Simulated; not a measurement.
# C6H18FN3Zr: one molecule under many settings, part 2 of 2

Gaussian basis; the settings change from run to run.

**7. PBE-QIDH/def2-TZVP**

Set apart from the defaults: charge +1, multiplicity 2, a grid of angular degree 23, finite nuclei.

File in.yaml:

```yaml
crystal:
  periodic: [false, false, false]
  atoms:
    - {symbol: C, position_ang: [-2.703196, 0.156558, -1.320305]}
    - {symbol: N, position_ang: [-1.658426, -0.606539, -0.679296]}
    - {symbol: C, position_ang: [-2.119534, -1.869771, -0.169882]}
    - {symbol: Zr, position_ang: [0.183702, 0.252414, -0.752661]}
    - {symbol: F, position_ang: [0.622051, 0.858419, -2.554312]}
    - {symbol: N, position_ang: [0.183353, 1.792167, 0.576407]}
    - {symbol: C, position_ang: [-0.788179, 2.241291, 1.536831]}
    - {symbol: C, position_ang: [1.342593, 2.649940, 0.506152]}
    - {symbol: N, position_ang: [1.519915, -1.125969, -0.080491]}
    - {symbol: C, position_ang: [1.810764, -2.189451, -1.012768]}
    - {symbol: C, position_ang: [2.294732, -1.213264, 1.127880]}
    - {symbol: H, position_ang: [-3.513656, 0.410135, -0.620954]}
    - {symbol: H, position_ang: [-3.150810, -0.383137, -2.167613]}
    - {symbol: H, position_ang: [-2.314811, 1.105022, -1.715850]}
    - {symbol: H, position_ang: [-2.903725, -1.737919, 0.590718]}
    - {symbol: H, position_ang: [-2.544807, -2.500865, -0.965095]}
    - {symbol: H, position_ang: [-1.295659, -2.417834, 0.291948]}
    - {symbol: H, position_ang: [-1.651925, 1.573229, 1.545890]}
    - {symbol: H, position_ang: [-0.370787, 2.264713, 2.554712]}
    - {symbol: H, position_ang: [-1.146147, 3.257548, 1.311941]}
    - {symbol: H, position_ang: [2.054921, 2.291636, -0.249470]}
    - {symbol: H, position_ang: [1.883752, 2.686934, 1.463236]}
    - {symbol: H, position_ang: [1.078966, 3.681996, 0.232383]}
    - {symbol: H, position_ang: [2.868634, -2.199568, -1.313454]}
    - {symbol: H, position_ang: [1.574140, -3.178510, -0.593263]}
    - {symbol: H, position_ang: [1.218992, -2.082835, -1.932101]}
    - {symbol: H, position_ang: [3.375872, -1.182913, 0.923634]}
    - {symbol: H, position_ang: [2.095476, -2.149852, 1.670027]}
    - {symbol: H, position_ang: [2.053800, -0.383574, 1.795746]}
basis:
  gaussian: {orbitals: def2-TZVP, final_grid: {core_spheres: 8, valence_spheres: 7, degree: 23}, nuclear_model: gaussian}
total_charge: 1
magnetization: {spin_polarized: true, initial_magnetization: 1}
hamiltonian: {xc: {name: PBE-QIDH}}
```

Launch:

```bash
dft run in.yaml --threads 11 --pin off --events-out ev --progress --plain --max-ram 110592MiB --backend cuda --devices 0, --max-vram 75GiB
```

The program printed, shortened:

```text
Functional definition: PBE-QIDH
  name "PBE-QIDH"
  cite "Brémond, Sancho-García, Pérez-Jiménez & Adamo, J. Chem. Phys. 141, 031101 (2014) doi:10.1063/1.4890314"
  cite "Perdew, Burke & Ernzerhof, Phys. Rev. Lett. 77, 3865 (1996) doi:10.1103/PhysRevLett.77.3865"
[...]
3252 factors; integrals over basis functions are off by at most 1.3e-3 eV
[...]
mean field -14942.37542914 eV, -549.1221687152 hartree, gradient 2.6e-6 eV, S^2 0.760133; 0 other end points of the search recorded, 0 dependent functions left out
10 core orbitals not correlated: weight in the atoms' cores, before any rotation towards them, 1.000 or more for the frozen orbitals, at most 0.000 for the correlated occupied ones
reference -14942.37545254 eV, -549.1221695752 hartree; 38, 37 occupied and 410, 411 virtual orbitals, 3252 factors
second order -67.11654333 eV of doubles, -0.00000000 eV of singles
Total energy: -14964.74763365 eV, -549.9443320665 hartree
```

It took 4.9 s on 1 × H100 with 11 threads of AMD EPYC 7R13, shared host; peak host memory 2.5 GiB.

⟨S²⟩ 0.760.

**8. B3LYP5/cc-pVTZ-DK**

Options: charge +1, multiplicity 2, atoms shaken by 0.03 Å, the search for lower states set to off.

File in.yaml:

```yaml
crystal:
  periodic: [false, false, false]
  atoms:
    - {symbol: C, position_ang: [-2.769305, 0.167491, -1.303134]}
    - {symbol: N, position_ang: [-1.635941, -0.627391, -0.682436]}
    - {symbol: C, position_ang: [-2.129316, -1.810991, -0.181696]}
    - {symbol: Zr, position_ang: [0.185517, 0.256115, -0.713785]}
    - {symbol: F, position_ang: [0.613433, 0.844372, -2.589698]}
    - {symbol: N, position_ang: [0.144166, 1.807903, 0.578740]}
    - {symbol: C, position_ang: [-0.805078, 2.287191, 1.548969]}
    - {symbol: C, position_ang: [1.407794, 2.662506, 0.520074]}
    - {symbol: N, position_ang: [1.529564, -1.085956, -0.112231]}
    - {symbol: C, position_ang: [1.783452, -2.184560, -1.055624]}
    - {symbol: C, position_ang: [2.265780, -1.215612, 1.156485]}
    - {symbol: H, position_ang: [-3.433875, 0.456018, -0.619372]}
    - {symbol: H, position_ang: [-3.144385, -0.380028, -2.226495]}
    - {symbol: H, position_ang: [-2.293525, 1.082933, -1.696464]}
    - {symbol: H, position_ang: [-2.895788, -1.781383, 0.557331]}
    - {symbol: H, position_ang: [-2.521559, -2.511853, -0.999913]}
    - {symbol: H, position_ang: [-1.335562, -2.365250, 0.307612]}
    - {symbol: H, position_ang: [-1.683872, 1.598811, 1.570293]}
    - {symbol: H, position_ang: [-0.394403, 2.277258, 2.551216]}
    - {symbol: H, position_ang: [-1.181412, 3.260122, 1.257476]}
    - {symbol: H, position_ang: [2.038088, 2.315548, -0.250395]}
    - {symbol: H, position_ang: [1.819854, 2.621655, 1.501189]}
    - {symbol: H, position_ang: [1.129481, 3.623760, 0.241410]}
    - {symbol: H, position_ang: [2.904965, -2.223059, -1.303896]}
    - {symbol: H, position_ang: [1.600247, -3.154806, -0.625939]}
    - {symbol: H, position_ang: [1.224655, -2.056219, -1.925941]}
    - {symbol: H, position_ang: [3.357126, -1.187357, 0.932431]}
    - {symbol: H, position_ang: [2.111810, -2.154340, 1.647685]}
    - {symbol: H, position_ang: [2.035730, -0.369267, 1.783880]}
basis:
  gaussian: {orbitals: cc-pVTZ-DK}
total_charge: 1
magnetization: {spin_polarized: true, initial_magnetization: 1}
hamiltonian: {xc: {name: B3LYP5}}
scf: {lower_state_search: off}
output: {forces: true}
```

The command is unchanged.

The program printed, shortened:

```text
Functional definition: B3LYP5
  name "B3LYP5"
  cite "Stephens, Devlin, Chabalowski & Frisch, J. Phys. Chem. 98, 11623 (1994) doi:10.1021/j100096a001"
  cite "Becke, Phys. Rev. A 38, 3098 (1988) doi:10.1103/PhysRevA.38.3098"
  cite "Lee, Yang & Parr, Phys. Rev. B 37, 785 (1988) doi:10.1103/PhysRevB.37.785"
  cite "Vosko, Wilk & Nusair, Can. J. Phys. 58, 1200 (1980) doi:10.1139/p80-159"
[...]
3392 factors; their error is unknown
[...]
mean field -111616.63480130 eV, -4101.8356724755 hartree, gradient 1.0e-5 eV, S^2 0.774402; 0 other end points of the search recorded, 0 dependent functions left out
[...]
reference -111616.63521817 eV, -4101.8356877949 hartree; 62, 61 occupied and 567, 568 virtual orbitals, 3392 factors
Total energy: -111616.63521817 eV, -4101.8356877949 hartree
Relativity: scalar
[...]
Atom 21 at     1.819854     2.621655     1.501189 Å, force     0.806738     0.172947     0.582920 eV/Å
Atom 22 at     1.129481     3.623760     0.241410 Å, force    -0.472945     1.986107    -0.210060 eV/Å
Atom 23 at     2.904965    -2.223059    -1.303896 Å, force    -1.412506     0.249526     0.037593 eV/Å
Atom 24 at     1.600247    -3.154806    -0.625939 Å, force    -0.462924    -0.419415     0.338804 eV/Å
Atom 25 at     1.224655    -2.056219    -1.925941 Å, force    -0.835529     0.100501    -1.624451 eV/Å
Atom 26 at     3.357126    -1.187357     0.932431 Å, force    -0.464914     0.118696     0.113504 eV/Å
Atom 27 at     2.111810    -2.154340     1.647685 Å, force    -0.448175    -0.592481     0.357853 eV/Å
Atom 28 at     2.035730    -0.369267     1.783880 Å, force    -0.078287     0.064123     0.407539 eV/Å
Dipole moment:    -0.194156    -0.231222     0.870571 e Å
Checks for a lower state left out: stability, starts, cluster_reference, orbital_swaps, neighbouring_geometries, increment
```

It took 6.5 s on 1 × H100 with 11 threads of AMD EPYC 7R13, shared host; peak host memory 1.8 GiB.

Largest force 6.146 eV/Å, ⟨S²⟩ 0.774.

**9. r2SCAN/def2-mTZVP**

Options: charge +1, multiplicity 2, D4 dispersion, high accuracy.

File in.yaml:

```yaml
crystal:
  periodic: [false, false, false]
  atoms:
    - {symbol: C, position_ang: [-2.703196, 0.156558, -1.320305]}
    - {symbol: N, position_ang: [-1.658426, -0.606539, -0.679296]}
    - {symbol: C, position_ang: [-2.119534, -1.869771, -0.169882]}
    - {symbol: Zr, position_ang: [0.183702, 0.252414, -0.752661]}
    - {symbol: F, position_ang: [0.622051, 0.858419, -2.554312]}
    - {symbol: N, position_ang: [0.183353, 1.792167, 0.576407]}
    - {symbol: C, position_ang: [-0.788179, 2.241291, 1.536831]}
    - {symbol: C, position_ang: [1.342593, 2.649940, 0.506152]}
    - {symbol: N, position_ang: [1.519915, -1.125969, -0.080491]}
    - {symbol: C, position_ang: [1.810764, -2.189451, -1.012768]}
    - {symbol: C, position_ang: [2.294732, -1.213264, 1.127880]}
    - {symbol: H, position_ang: [-3.513656, 0.410135, -0.620954]}
    - {symbol: H, position_ang: [-3.150810, -0.383137, -2.167613]}
    - {symbol: H, position_ang: [-2.314811, 1.105022, -1.715850]}
    - {symbol: H, position_ang: [-2.903725, -1.737919, 0.590718]}
    - {symbol: H, position_ang: [-2.544807, -2.500865, -0.965095]}
    - {symbol: H, position_ang: [-1.295659, -2.417834, 0.291948]}
    - {symbol: H, position_ang: [-1.651925, 1.573229, 1.545890]}
    - {symbol: H, position_ang: [-0.370787, 2.264713, 2.554712]}
    - {symbol: H, position_ang: [-1.146147, 3.257548, 1.311941]}
    - {symbol: H, position_ang: [2.054921, 2.291636, -0.249470]}
    - {symbol: H, position_ang: [1.883752, 2.686934, 1.463236]}
    - {symbol: H, position_ang: [1.078966, 3.681996, 0.232383]}
    - {symbol: H, position_ang: [2.868634, -2.199568, -1.313454]}
    - {symbol: H, position_ang: [1.574140, -3.178510, -0.593263]}
    - {symbol: H, position_ang: [1.218992, -2.082835, -1.932101]}
    - {symbol: H, position_ang: [3.375872, -1.182913, 0.923634]}
    - {symbol: H, position_ang: [2.095476, -2.149852, 1.670027]}
    - {symbol: H, position_ang: [2.053800, -0.383574, 1.795746]}
basis:
  gaussian: {orbitals: def2-mTZVP}
total_charge: 1
magnetization: {spin_polarized: true, initial_magnetization: 1}
hamiltonian: {xc: {name: r2SCAN}, dispersion: d4}
accuracy: high
```

The command is unchanged.

The program printed, shortened:

```text
Functional definition: r2SCAN
  name "r2SCAN"
  cite "Furness, Kaplan, Ning, Perdew & Sun, J. Phys. Chem. Lett. 11, 8208 (2020) doi:10.1021/acs.jpclett.0c02405"
  cite "Furness, Kaplan, Ning, Perdew & Sun, J. Phys. Chem. Lett. 11, 9248 (2020) doi:10.1021/acs.jpclett.0c03077"
  parent r2scan
[...]
6057 factors; integrals over basis functions are off by at most 1.8e-7 eV
[...]
mean field -14977.30337789 eV, -550.4057471567 hartree, gradient 5.6e-8 eV, S^2 0.768057; 4 other end points of the search recorded, 0 dependent functions left out
reference -14977.30338435 eV, -550.4057473941 hartree; 48, 47 occupied and 229, 230 virtual orbitals, 6057 factors
Total energy: -14977.52132761 eV, -550.4137566611 hartree
```

Run time: 10 s. Hardware: 1 × H100 with 11 threads of AMD EPYC 7R13, shared host; peak host memory 2.1 GiB.

⟨S²⟩ 0.768.

**10. RPA/def2-TZVPP**

Set apart from the defaults: unrestricted orbitals, finite nuclei.

in.yaml: that of step 9 with these lines changed.

```diff
@@ -33,6 +33,5 @@
 basis:
-  gaussian: {orbitals: def2-mTZVP}
-total_charge: 1
-magnetization: {spin_polarized: true, initial_magnetization: 1}
-hamiltonian: {xc: {name: r2SCAN}, dispersion: d4}
-accuracy: high
+  gaussian: {orbitals: def2-TZVPP, nuclear_model: gaussian}
+magnetization: {spin_polarized: true, initial_magnetization: 0}
+hamiltonian: {xc: {name: HF}}
+correlation: {method: rpa}
```

The command is unchanged.

The program printed:

```text
Functional definition: HF
  name "HF"
  cite "Fock, Z. Phys. 61, 126 (1930) doi:10.1007/BF01340294"
  parent pbe
  exchange = exact_x
  correlation = 0
3671 factors; integrals over basis functions are off by at most 1.0e-3 eV
mean field evaluation 1: about -14883.0817 eV, gradient 5.0e1 eV
mean field evaluation 2: about -14883.1020 eV, gradient 5.0e1 eV
mean field evaluation 4: about -14894.1514 eV, gradient 5.4e0 eV
mean field evaluation 8: about -14894.3296 eV, gradient 4.8e-4 eV
mean field -14894.32960114 eV, -547.3565171028 hartree, gradient 6.1e-6 eV, S^2 0.000000; 0 other end points of the search recorded, 0 dependent functions left out
10 core orbitals not correlated: weight in the atoms' cores, before any rotation towards them, 1.000 or more for the frozen orbitals, at most 0.000 for the correlated occupied ones
reference -14894.32960114 eV, -547.3565171028 hartree; 38, 38 occupied and 570, 570 virtual orbitals, 3671 factors
Total energy: -14968.58764588 eV, -550.0854499128 hartree
```

Run time: 4.6 s. Hardware: 1 × H100 with 11 threads of AMD EPYC 7R13, shared host; peak host memory 4 GiB.

⟨S²⟩ 0.000.

**11. All runs side by side**

| level | charge | multiplicity | geometry | functions | energy (eV) | time |
| --- | --- | --- | --- | --- | --- | --- |
| PBE-QIDH/def2-TZVPD | 0 | 1 | shaken | 575 | -14971.861 | 8.5 s |
| B3LYP5/STO-3G | 0 | 1 | relaxed | 95 | -108893.714 | 2.6 s |
| B2GP-PLYP/def2-TZVPP | 0 | 1 | relaxed | 618 | -14976.938 | 5 s |
| wB97X/def2-mTZVPP | 0 | 1 | relaxed, point charge | 333 | -14988.775 | 4.3 s |
| SVWN5/def2-TZVP | 0 | 1 | shaken | 458 | -14874.730 | 2.1 s |
| PBE-QIDH/def2-TZVP | 1 | 2 | relaxed | 458 | -14964.748 | 4.9 s |
| B3LYP5/cc-pVTZ-DK | 1 | 2 | shaken | 629 | -111616.635 | 6.5 s |
| r2SCAN/def2-mTZVP | 1 | 2 | relaxed | 277 | -14977.521 | 10 s |
| RPA/def2-TZVPP | 0 | 1 | relaxed | 618 | -14968.588 | 4.6 s |

**12. Results**

What follows sums up all 2 parts.

```
                                         quantity                    value
                                             runs                        9
                                         quickest   SVWN5/def2-TZVP, 2.1 s
                                          slowest  r2SCAN/def2-mTZVP, 10 s
spread of total energies, same state and geometry               93925.1 eV
```

In words: Run time spans a factor of 5, from SVWN5/def2-TZVP to r2SCAN/def2-mTZVP. The jobs differ in tasks and options as well as level. Total energies at one charge and spin differ by 93925 eV between levels, so only differences within one level mean anything. At the PBE0-D4/def2-TZVP geometry and in the same state, runs without warnings or point charges leave forces up to 2.37 eV/Å (B3LYP5/STO-3G), against 5.9 eV/Å where the atoms were moved.
